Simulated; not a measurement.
# InSe: the structure under pressure, part 3 of 4

Aim: for InSe, follow the structure under pressure.

DFT LDA, scalar-relativistic, plane waves, PAW. Earlier steps stand in the parts before.

**4. Cell and atoms relaxed at 6 GPa**

The COD entry's cell or inner coordinates are ideal or old and differ from later refinements, so a difference from it is no clean test against experiment.

It takes the final geometry of step 3.

input.yaml

```yaml
crystal:
  lattice:
    - [1.9489866105, 1.1252479442, 7.8444472268]
    - [-1.9489866105, 1.1252479442, 7.8444472268]
    - [0.0, -2.2504958884, 7.8444472268]
  atoms:
    - { symbol: In, position: [-0.0016206903, -0.0016206903, -0.0016206903] }
    - { symbol: In, position: [0.1130830423, 0.1130830423, 0.1130830423] }
    - { symbol: Se, position: [0.6101981536, 0.6101981536, 0.6101981536] }
    - { symbol: Se, position: [0.8343394943, 0.8343394943, 0.8343394943] }
scf:
  occupations: { method: gaussian, width: 0.02 }
output:
  forces: true
  stress: true
  eigenvalues: true
hamiltonian:
  xc: lda
basis:
  ecutwfc: 450
kpoints:
  mp_grid: { grid: [9, 9, 9] }
relax:
  f_tol: 0.004
  max_steps: 60
  cell: { stress_tol: 0.02, p_target: 6 }
```

On the command line:

```
> dft run input.yaml --threads 4 --pin off --max-ram 10240MiB --backend cpu --events-out ev --progress --plain --runs-dir out
```

Log:

```text
Warning: RAYON_NUM_THREADS=4 ignored (pool sized by the plan → 4); use --threads N
basis.fft_grid_basis auto: the FFT boxes are laid along the combinations [[1, 0, -1], [0, 1, -1], [0, 0, 1]] of the cell's own vectors, 3.898, 3.898 and 8.161 Å long. The dense box has 27×27×60 points. Along the cell's own vectors, as sized, it would have 60×60×60, 4.94 times as many. Of the 6 symmetry operations that the crystal satisfies within crystal.symmetry.tolerance (time reversal apart; of a slab, those that keep its plane) the dense box along the cell's own vectors carries 6, and the one as laid loses 4 of those. basis.fft_grid_basis: typed keeps the cell's own vectors: state it where this run's energies or levels are differenced outside the engine with another run's, or held beside a run that keeps those vectors.
Engine: dft, x86_64-unknown-linux-gnu
Pseudopotentials: kind: paw
Pseudopotential: In, paw, valence charge 13, recommended cutoff 420 eV (normal), In.paw
Pseudopotential: Se, paw, valence charge 16, recommended cutoff 420 eV (normal), Se.paw
Functional definition: SPW92
  exchange = slater_x
  correlation = pw_c
Crystal: 4 atoms, lattice volume = 103.222 Å³
Basis set: ecut = 450 eV, 2253 PW (Γ), FFT grids on a1−a3, a2−a3, a3
Bands: 35, of which v1, the nominal top of the filled ones, is band 29 counted from 1 (28 counted from 0)
Symmetry: 6 space group operations
Space group: R3m (ITA 160), of the structure as read, at distance tolerance 4.7e-5 Å
k-points: 85 of 729 (time reversal used)
Non-local potential: In, projectors of the file, l = 0: 2, l = 1: 2, l = 2: 2, l = 3: 2
Non-local potential: Se, projectors of the file, l = 0: 2, l = 1: 2, l = 2: 3, l = 3: 1
PAW form: soft (Blöchl's): semilocal exchange-correlation on the pseudo side does not see the compensation charge
PAW frozen core: In, regenerated for the run's functional, and the local potential with it (the file was generated under x = pbe(κ = 0.804, μ = 0.2195149727645171), c = pbe(β = 0.06672455060314922))
PAW frozen core: Se, regenerated for the run's functional, and the local potential with it (the file was generated under x = pbe(κ = 0.804, μ = 0.2195149727645171), c = pbe(β = 0.06672455060314922))
PAW one-centre angular grid: In, 590 points (default); XC on 64 Gauss nodes
PAW one-centre angular grid: Se, 590 points (default); XC on 64 Gauss nodes
Initial density: superposition of atomic densities (neutral atoms: chi_scale 0, normalization atom), corrected by the library's trained network
Initial wavefunctions: pseudopotential atomic-orbital guess
Functional: x = slater, c = lda
SCF iter   1: F=—  HF=-21682.704235 eV  |F-HF|=—  |Δ(HF+E_count)|=         —  Δρ=7.21e-3  dr2=5.73e-2  ethr=1.77e-3  ⟨swp⟩=7.1  Hψ=13215  notcnv=0
preconditioner: auto → Resta (q_TF=auto, 2.478 Å⁻¹)  ε∞=3.5  [insulator: Δε(μ)=0.538 eV  Ē_g=14.114 eV  σ=0.020 eV  W_gap=1.00  n_scr=30 (ndim 8)  ℏωp=22.5 eV  f_vac=0.042  D(μ)=0.00/eV (n_scr^D=0)  ε∞_Penn≈3.5]
SCF iter   2: F=—  HF=-21682.689693 eV  |F-HF|=—  |Δ(HF+E_count)|=   1.45e-2  Δρ=3.02e-3  dr2=5.18e-3  ethr=9.89e-5  ⟨swp⟩=3.9  Hψ=5733  notcnv=0  defer=99
SCF iter   3: F=—  HF=-21682.688448 eV  |F-HF|=—  |Δ(HF+E_count)|=   1.24e-3  Δρ=9.42e-4  dr2=6.81e-4  ethr=8.94e-6  ⟨swp⟩=2.0  Hψ=4847  notcnv=0  defer=99
SCF iter   4: F=—  HF=-21682.688337 eV  |F-HF|=—  |Δ(HF+E_count)|=   1.11e-4  Δρ=2.55e-4  dr2=5.48e-5  ethr=1.17e-6  ⟨swp⟩=2.7  Hψ=4725  notcnv=0  defer=99
SCF iter   5: F=—  HF=-21682.688332 eV  |F-HF|=—  |Δ(HF+E_count)|=   5.19e-6  Δρ=4.68e-5  dr2=2.26e-6  ethr=9.44e-8  ⟨swp⟩=2.0  Hψ=5341  notcnv=0  defer=99
SCF iter   6: F=—  HF=-21682.688332 eV  |F-HF|=—  |Δ(HF+E_count)|=   1.79e-7  Δρ=1.47e-5  dr2=2.54e-7  ethr=3.89e-9  ⟨swp⟩=2.0  Hψ=5341  notcnv=0  defer=99
SCF iter   7: F=-21682.688332 eV  HF=-21682.688332 eV  |F-HF|=3.71e-9  |Δ(HF+E_count)|=   4.15e-9  Δρ=4.13e-6  dr2=2.37e-8  ethr=1.72e-10  ⟨swp⟩=9.0  Hψ=12890  notcnv=0
SCF 1 converged in 7 iterations: F = -21682.688332 eV  dr2 = 2.37e-8
relax step   1: F+E_penalty+E_count = -21682.68833250 eV  Δ(F+E_penalty+E_count) = +0.000e0 eV  max|allowed force component| = 6.528e-4 eV/Å  Δτ_max = 0.0000 Å  P = +2.989 GPa  Ω = 103.222 Å³  (7 SCF iters, dr2 threshold 1.00e-7 eV, accepted)
Crystal: 4 atoms, lattice volume = 91.279 Å³
Basis set: ecut = 450 eV, 2005 PW (Γ), FFT grids on a1−a3, a2−a3, a3
Initial density: handed on by an earlier stage of this run
Initial wavefunctions: those handed on with the density
iter 1 solved again at ethr=1.06e-3 eV; its pass at ethr=3.10e-3 eV (dr2=6.13e-1 eV) is discarded
SCF iter   1: F=—  HF=-21682.257122 eV  |F-HF|=—  |Δ(HF+E_count)|=         —  Δρ=1.46e-2  dr2=6.11e-1  ethr=1.06e-3  ⟨swp⟩=1.1  Hψ=15254  notcnv=0
preconditioner: auto → Resta (q_TF=auto, 2.530 Å⁻¹)  ε∞=3.7  [insulator: Δε(μ)=0.333 eV  Ē_g=14.548 eV  σ=0.020 eV  W_gap=1.00  n_scr=30 (ndim 8)  ℏωp=24.0 eV  f_vac=0.012  D(μ)=0.00/eV (n_scr^D=0)  ε∞_Penn≈3.7]
SCF iter   2: F=—  HF=-21682.132881 eV  |F-HF|=—  |Δ(HF+E_count)|=   1.24e-1  Δρ=6.43e-3  dr2=2.52e-2  ethr=1.05e-3  ⟨swp⟩=3.0  Hψ=4092  notcnv=0
SCF iter   3: F=—  HF=-21682.125282 eV  |F-HF|=—  |Δ(HF+E_count)|=   7.60e-3  Δρ=2.70e-3  dr2=4.44e-3  ethr=4.35e-5  ⟨swp⟩=2.5  Hψ=6308  notcnv=0  defer=49
SCF iter   4: F=—  HF=-21682.124841 eV  |F-HF|=—  |Δ(HF+E_count)|=   4.41e-4  Δρ=6.80e-4  dr2=3.99e-4  ethr=7.66e-6  ⟨swp⟩=2.0  Hψ=5852  notcnv=0  defer=49
SCF iter   5: F=—  HF=-21682.124838 eV  |F-HF|=—  |Δ(HF+E_count)|=   2.67e-6  Δρ=2.05e-4  dr2=3.87e-5  ethr=6.88e-7  ⟨swp⟩=2.0  Hψ=5394  notcnv=0  defer=49
SCF iter   6: F=—  HF=-21682.124834 eV  |F-HF|=—  |Δ(HF+E_count)|=   4.01e-6  Δρ=4.90e-5  dr2=2.69e-6  ethr=6.67e-8  ⟨swp⟩=2.0  Hψ=5380  notcnv=0  defer=49
SCF iter   7: F=-21682.124836 eV  HF=-21682.124836 eV  |F-HF|=1.04e-8  |Δ(HF+E_count)|=   1.47e-6  Δρ=1.22e-5  dr2=1.49e-7  ethr=6.90e-10  ⟨swp⟩=8.2  Hψ=13192  notcnv=0
SCF 2 converged in 7 iterations: F = -21682.124836 eV  dr2 = 1.49e-7
relax step   2: F+E_penalty+E_count = -21682.12483585 eV  Δ(F+E_penalty+E_count) = +5.635e-1 eV  max|allowed force component| = 7.180e-1 eV/Å  Δτ_max = 0.1796 Å  P = +10.684 GPa  Ω = 91.279 Å³  energy of the carried Pulay correction = +1.819e-3 eV  (7 SCF iters, dr2 threshold 4.00e-7 eV, rejected (line search))
Crystal: 4 atoms, lattice volume = 98.303 Å³
Basis set: ecut = 450 eV, 2157 PW (Γ), FFT grids on a1−a3, a2−a3, a3
iter 1 solved again at ethr=5.05e-4 eV; its pass at ethr=3.10e-3 eV (dr2=2.93e-1 eV) is discarded
SCF iter   1: F=—  HF=-21682.592398 eV  |F-HF|=—  |Δ(HF+E_count)|=         —  Δρ=1.38e-2  dr2=2.89e-1  ethr=5.05e-4  ⟨swp⟩=1.2  Hψ=15635  notcnv=0
preconditioner: auto → Resta (q_TF=auto, 2.499 Å⁻¹)  ε∞=3.6  [insulator: Δε(μ)=0.930 eV  Ē_g=14.281 eV  σ=0.020 eV  W_gap=1.00  n_scr=30 (ndim 8)  ℏωp=23.1 eV  f_vac=0.030  D(μ)=0.00/eV (n_scr^D=0)  ε∞_Penn≈3.6]
SCF iter   2: F=—  HF=-21682.521557 eV  |F-HF|=—  |Δ(HF+E_count)|=   7.08e-2  Δρ=5.96e-3  dr2=2.48e-2  ethr=4.99e-4  ⟨swp⟩=2.8  Hψ=4042  notcnv=0
SCF iter   3: F=—  HF=-21682.515481 eV  |F-HF|=—  |Δ(HF+E_count)|=   6.08e-3  Δρ=1.76e-3  dr2=2.63e-3  ethr=4.28e-5  ⟨swp⟩=2.4  Hψ=5493  notcnv=0
SCF iter   4: F=—  HF=-21682.515795 eV  |F-HF|=—  |Δ(HF+E_count)|=   3.14e-4  Δρ=5.80e-4  dr2=3.59e-4  ethr=4.54e-6  ⟨swp⟩=2.0  Hψ=5950  notcnv=0
SCF iter   5: F=—  HF=-21682.515843 eV  |F-HF|=—  |Δ(HF+E_count)|=   4.78e-5  Δρ=1.51e-4  dr2=2.87e-5  ethr=6.19e-7  ⟨swp⟩=2.0  Hψ=5440  notcnv=0
SCF iter   6: F=—  HF=-21682.515838 eV  |F-HF|=—  |Δ(HF+E_count)|=   4.68e-6  Δρ=4.82e-5  dr2=3.55e-6  ethr=4.95e-8  ⟨swp⟩=2.0  Hψ=5440  notcnv=0
SCF iter   7: F=—  HF=-21682.515841 eV  |F-HF|=—  |Δ(HF+E_count)|=   3.19e-6  Δρ=1.54e-5  dr2=2.64e-7  ethr=6.11e-9  ⟨swp⟩=3.0  Hψ=5440  notcnv=0
SCF iter   8: F=—  HF=-21682.515841 eV  |F-HF|=—  |Δ(HF+E_count)|=   4.01e-8  Δρ=3.51e-6  dr2=1.75e-8  ethr=4.55e-10  ⟨swp⟩=2.0  Hψ=5440  notcnv=0
SCF iter   9: F=—  HF=-21682.515841 eV  |F-HF|=—  |Δ(HF+E_count)|=  5.06e-10  Δρ=1.60e-6  dr2=3.71e-9  ethr=3.01e-11  ⟨swp⟩=2.0  Hψ=5440  notcnv=0
SCF iter  10: F=—  HF=-21682.515841 eV  |F-HF|=—  |Δ(HF+E_count)|=   1.84e-9  Δρ=4.97e-7  dr2=2.89e-10  ethr=6.39e-12  ⟨swp⟩=2.0  Hψ=5440  notcnv=0
SCF iter  11: F=—  HF=-21682.515841 eV  |F-HF|=—  |Δ(HF+E_count)|=  6.18e-11  Δρ=1.50e-7  dr2=3.10e-11  ethr=1.00e-12  ⟨swp⟩=2.0  Hψ=4590  notcnv=0
SCF iter  12: F=-21682.515841 eV  HF=-21682.515841 eV  |F-HF|=0.00e0  |Δ(HF+E_count)|=  3.64e-12  Δρ=4.07e-8  dr2=2.22e-12  ethr=1.00e-12  ⟨swp⟩=5.9  Hψ=12136  notcnv=0
the search or the solves at the SCF's close seem to have found levels that the self-consistency loop had missed (the run counts 1). By its estimate they hold under 1e-12 electrons; where the run keeps them, the occupations were computed again with them
SCF 3 converged in 12 iterations: F = -21682.515841 eV  dr2 = 2.22e-12
relax step   3: F+E_penalty+E_count = -21682.51584138 eV  Δ(F+E_penalty+E_count) = +1.725e-1 eV  max|allowed force component| = 8.804e-1 eV/Å  Δτ_max = 0.0411 Å  P = +6.249 GPa  Ω = 98.303 Å³  energy of the carried Pulay correction = +7.230e-4 eV  (12 SCF iters, accepted)
[... 11 lines left out ...]
relax step   4: F+E_penalty+E_count = -21682.57322853 eV  Δ(F+E_penalty+E_count) = -5.739e-2 eV  max|allowed force component| = 1.417e-1 eV/Å  Δτ_max = 0.0386 Å  P = +5.461 GPa  Ω = 98.834 Å³  energy of the carried Pulay correction = +6.430e-4 eV  (6 SCF iters, dr2 threshold 4.00e-7 eV, accepted)
[... 9 lines left out ...]
relax step   5: F+E_penalty+E_count = -21682.53847944 eV  Δ(F+E_penalty+E_count) = +3.475e-2 eV  max|allowed force component| = 1.184e-1 eV/Å  Δτ_max = 0.0098 Å  P = +6.424 GPa  Ω = 97.884 Å³  energy of the carried Pulay correction = +7.859e-4 eV  (5 SCF iters, dr2 threshold 4.00e-7 eV, accepted)
[... 9 lines left out ...]
relax step   6: F+E_penalty+E_count = -21682.54797689 eV  Δ(F+E_penalty+E_count) = -9.497e-3 eV  max|allowed force component| = 3.609e-4 eV/Å  Δτ_max = 0.0095 Å  P = +6.004 GPa  Ω = 98.104 Å³  energy of the carried Pulay correction = +7.528e-4 eV  (5 SCF iters, dr2 threshold 4.00e-7 eV, accepted)
[... 9 lines left out ...]
relax step   7: F+E_penalty+E_count = -21682.54785747 eV  Δ(F+E_penalty+E_count) = +1.194e-4 eV  max|allowed force component| = 1.733e-3 eV/Å  Δτ_max = 0.0007 Å  P = +6.000 GPa  Ω = 98.100 Å³  energy of the carried Pulay correction = +7.532e-4 eV  (5 SCF iters, dr2 threshold 1.32e-9 eV, accepted)
Initial wavefunctions: pseudopotential atomic-orbital guess (no wavefunctions were taken with the density)
iter 1 solved again at ethr=4.57e-8 eV; its pass at ethr=3.10e-3 eV (dr2=2.65e-5 eV) is discarded
SCF iter   1: F=—  HF=-21682.547178 eV  |F-HF|=—  |Δ(HF+E_count)|=         —  Δρ=3.93e-5  dr2=2.20e-7  ethr=4.57e-8  ⟨swp⟩=3.3  Hψ=20052  notcnv=0
preconditioner: auto → Resta (q_TF=auto, 2.499 Å⁻¹)  ε∞=3.6  [insulator: Δε(μ)=0.700 eV  Ē_g=14.315 eV  σ=0.020 eV  W_gap=1.00  n_scr=30 (ndim 8)  ℏωp=23.1 eV  f_vac=0.026  D(μ)=0.00/eV (n_scr^D=0)  ε∞_Penn≈3.6]
SCF iter   2: F=—  HF=-21682.547178 eV  |F-HF|=—  |Δ(HF+E_count)|=   3.64e-7  Δρ=2.05e-5  dr2=7.30e-8  ethr=3.80e-10  ⟨swp⟩=2.0  Hψ=5440  notcnv=0
SCF iter   3: F=—  HF=-21682.547178 eV  |F-HF|=—  |Δ(HF+E_count)|=   2.96e-8  Δρ=6.10e-6  dr2=9.43e-9  ethr=1.26e-10  ⟨swp⟩=2.1  Hψ=4602  notcnv=0
SCF iter   4: F=—  HF=-21682.547178 eV  |F-HF|=—  |Δ(HF+E_count)|=  4.44e-10  Δρ=6.79e-7  dr2=1.02e-9  ethr=1.63e-11  ⟨swp⟩=2.0  Hψ=5440  notcnv=0
SCF iter   5: F=—  HF=-21682.547178 eV  |F-HF|=—  |Δ(HF+E_count)|=  2.84e-10  Δρ=2.20e-7  dr2=2.28e-11  ethr=1.77e-12  ⟨swp⟩=3.0  Hψ=5440  notcnv=0
SCF iter   6: F=-21682.547178 eV  HF=-21682.547178 eV  |F-HF|=0.00e0  |Δ(HF+E_count)|=  3.64e-12  Δρ=3.23e-8  dr2=1.32e-12  ethr=1.00e-12  ⟨swp⟩=5.0  Hψ=11326  notcnv=0
SCF 8 converged in 6 iterations: F = -21682.547178 eV  dr2 = 1.32e-12
relax step   8: F+E_penalty+E_count = -21682.54717754 eV  Δ(F+E_penalty+E_count) = +6.799e-4 eV  max|allowed force component| = 1.564e-3 eV/Å  Δτ_max = 0.0000 Å  P = +5.996 GPa  Ω = 98.100 Å³  stress off target by 1.77e-2 GPa  SCF on the basis re-selected at this cell (its energy is not comparable with the rows above)  (6 SCF iters)
basis re-selected at this cell: Δ(F+E_penalty+E_count) = +6.799e-4 eV, ΔP = -0.004 GPa vs the last step (what re-selecting the basis moved, of the pressure what is left beyond the Pulay correction that the steps carried, after the strain that the cell walked since its last selection, with what the two solves' SCF thresholds leave and, on support functions, any second-order correction that the steps lacked; it is no measure of the basis error at this ecutwfc). This SCF's stress stands 1.77e-2 GPa from its target on what of the cell is left free (relax.cell.stress_tol is 2.00e-2 GPa) and its largest allowed force component is 1.56e-3 eV/Å (relax.f_tol is 4.00e-3 eV/Å): within both
SCF converged after 6 iterations
Free energy (F): -21682.547178 eV
Harris-Foulkes:  -21682.547178 eV  (|F-HF|=0.00e0)
Internal energy: -21682.547178 eV  (E = F + TS)
E sigma→0 (E₀):  -21682.547178 eV
Fermi energy:    9.834554 eV
--- Per-component energies (eV) ---
  E_band       = -807.346397
  E_kinetic    = 732.353252
  E_local      = -7330.094772  (includes V_loc(G=0)·N_el)
  E_nonlocal   = -437.932959
  E_hartree    = 3405.594834
  E_xc         = -637.394894
  E_vxc        = -403.190644  (∫ρ·V_xc dr)
  E_paw        = -11684.801466  (= ΣΔE_a)
  E_vpaw       = -179.670101  (= ΣTr[D̂ρ^β])
  E_aug_tail   = -0.000925  (compensation charges beyond the density's cutoff)
  E_ewald      = -5735.274045
  E_core_change = 5.003797  (= ΣΔE_core)
  E_smearing   = -0.000000  (= −TS)
  E_closure    = 0.000000  (closes the sum)
  Σ components = -21682.547178   (vs F -21682.547178, Δ=0.00e0)
--- Forces (eV/Å), atoms counted from 1 ---
  atom   1  In    -0.00000000     0.00000000    -0.00090293
  atom   2  In    -0.00000000     0.00000000     0.00156412
  atom   3  Se     0.00000000     0.00000000     0.00075410
  atom   4  Se     0.00000000    -0.00000000    -0.00141551
  max |Σ_I F_I| component: 2.18e-7 eV/Å
--- Stress (GPa, compression-positive) ---
        6.002166      -0.000000       0.000000
       -0.000000       6.002166      -0.000000
        0.000000      -0.000000       5.982302
  P = ⅓ Tr σ = 5.9955 GPa (59.955 kbar)
--- Band table (eV; the first three rows and the last of 85) ---
  k-point 0: bands = ["-38.4335", "-38.4335", "-38.4293", "-38.4293", "-38.4204", "-38.4204", "-38.4186", "-38.4186", "-38.4153", "-38.4135", "-5.6680", "-5.3928", "-5.3928", "-5.2599", "-5.2599", "-5.2559", "-5.2559", "-5.1318", "-5.0543", "-5.0170", "-5.0170", "-4.0510", "2.0752", "5.9847", "7.2675", "7.9113", "7.9113", "8.3740", "8.3740", "11.7896", "12.0569", "13.9786", "13.9786", "14.0936", "15.0412"]
  k-point 1: bands = ["-38.4335", "-38.4334", "-38.4293", "-38.4292", "-38.4204", "-38.4204", "-38.4186", "-38.4185", "-38.4152", "-38.4135", "-5.6726", "-5.5346", "-5.3914", "-5.3510", "-5.2645", "-5.2477", "-5.2442", "-5.0780", "-5.0187", "-4.9581", "-4.8596", "-3.9052", "2.2154", "5.5480", "6.9415", "7.6838", "7.6983", "8.1620", "8.2454", "12.0578", "12.4911", "13.2990", "14.0766", "14.1280", "14.7732"]
  k-point 2: bands = ["-38.4335", "-38.4333", "-38.4293", "-38.4291", "-38.4204", "-38.4203", "-38.4188", "-38.4185", "-38.4151", "-38.4133", "-5.7442", "-5.6103", "-5.5050", "-5.3912", "-5.2796", "-5.2162", "-5.2120", "-5.0938", "-5.0223", "-4.8882", "-4.3810", "-3.5435", "2.5748", "4.6148", "5.7011", "7.2656", "7.4344", "7.8979", "8.2736", "11.6021", "11.8680", "13.4129", "13.9199", "14.2844", "15.7168"]
  k-point 84: bands = ["-38.4335", "-38.4334", "-38.4293", "-38.4292", "-38.4204", "-38.4204", "-38.4186", "-38.4185", "-38.4152", "-38.4135", "-5.6668", "-5.4673", "-5.4533", "-5.3926", "-5.2636", "-5.2480", "-5.2433", "-5.1222", "-5.0179", "-4.9607", "-4.6068", "-4.1442", "2.9299", "4.2870", "7.0877", "7.4274", "7.6192", "8.3522", "9.4844", "10.9649", "12.3874", "13.3028", "13.8532", "14.6869", "15.6810"]
--- Relaxed structure (7 steps of the walk, 6 accepted, 1 SCFs on fresh bases) ---
  F+E_penalty+E_count = -21682.54717754 eV   max|allowed force component| = 1.564e-3 eV/Å   (the final SCF, on the basis selected at the relaxed cell)
  cell:  # Å, volume = 98.1005 Å³
    - [1.9157586335037637, 1.1060637627557475, 7.716117519472002]
    - [-1.9157586335037637, 1.1060637627557475, 7.716117519472002]
    - [1.0774993217847668e-34, -2.2121275255114963, 7.716117519472002]
  atoms:
    - { symbol: In, position: [-0.0017739117019864618, -0.0017739117019864618, -0.0017739117019864616] }
    - { symbol: In, position: [0.11331689283505066, 0.11331689283505066, 0.11331689283505067] }
    - { symbol: Se, position: [0.6081803433996973, 0.6081803433996973, 0.6081803433996972] }
    - { symbol: Se, position: [0.8362766753672382, 0.8362766753672382, 0.836276675367238] }
```

Run time: 59 s. Hardware: 4 threads of AMD EPYC 7R43 (Zen 3), shared host; peak memory 0.64 GiB.

The steps of the relaxation:

```csv
step,energy from step 1 (eV/cell),largest force component (eV/Å),pressure (GPa),volume (Å³)
1,0.0000,0.0007,2.99,103.22
2,0.5635,0.7180,10.68,91.28
3,0.1725,0.8804,6.25,98.30
4,0.1151,0.1417,5.46,98.83
5,0.1499,0.1184,6.42,97.88
6,0.1404,0.0004,6.00,98.10
7,0.1405,0.0017,6.00,98.10
8,0.1412,0.0016,6.00,98.10
```

Step 1 is the start. Step 8 repeats the geometry before it on a plane-wave basis chosen anew for that cell, so its energy need not be comparable with the rows above. Step 2 was tried and not accepted.

Lengths and angles in the start's conventional setting:

«Before» is this run's own start.

|  | before | after | change |
| --- | --- | --- | --- |
| a (Å) | 3.898 | 3.832 | -1.7 % |
| b (Å) | 3.898 | 3.832 | -1.7 % |
| c (Å) | 23.533 | 23.148 | -1.6 % |
| volume (Å³/atom) | 25.81 | 24.53 | -5.0 % |
| shortest distance (Å) | 2.591 | 2.567 | -0.9 % |
| space group (0.01 Å) | R3m | R3m | same |

Forces and stress were held to the start's 6 operations: a distortion of lower symmetry was not tested.

(Continued in part 4 of 4.)
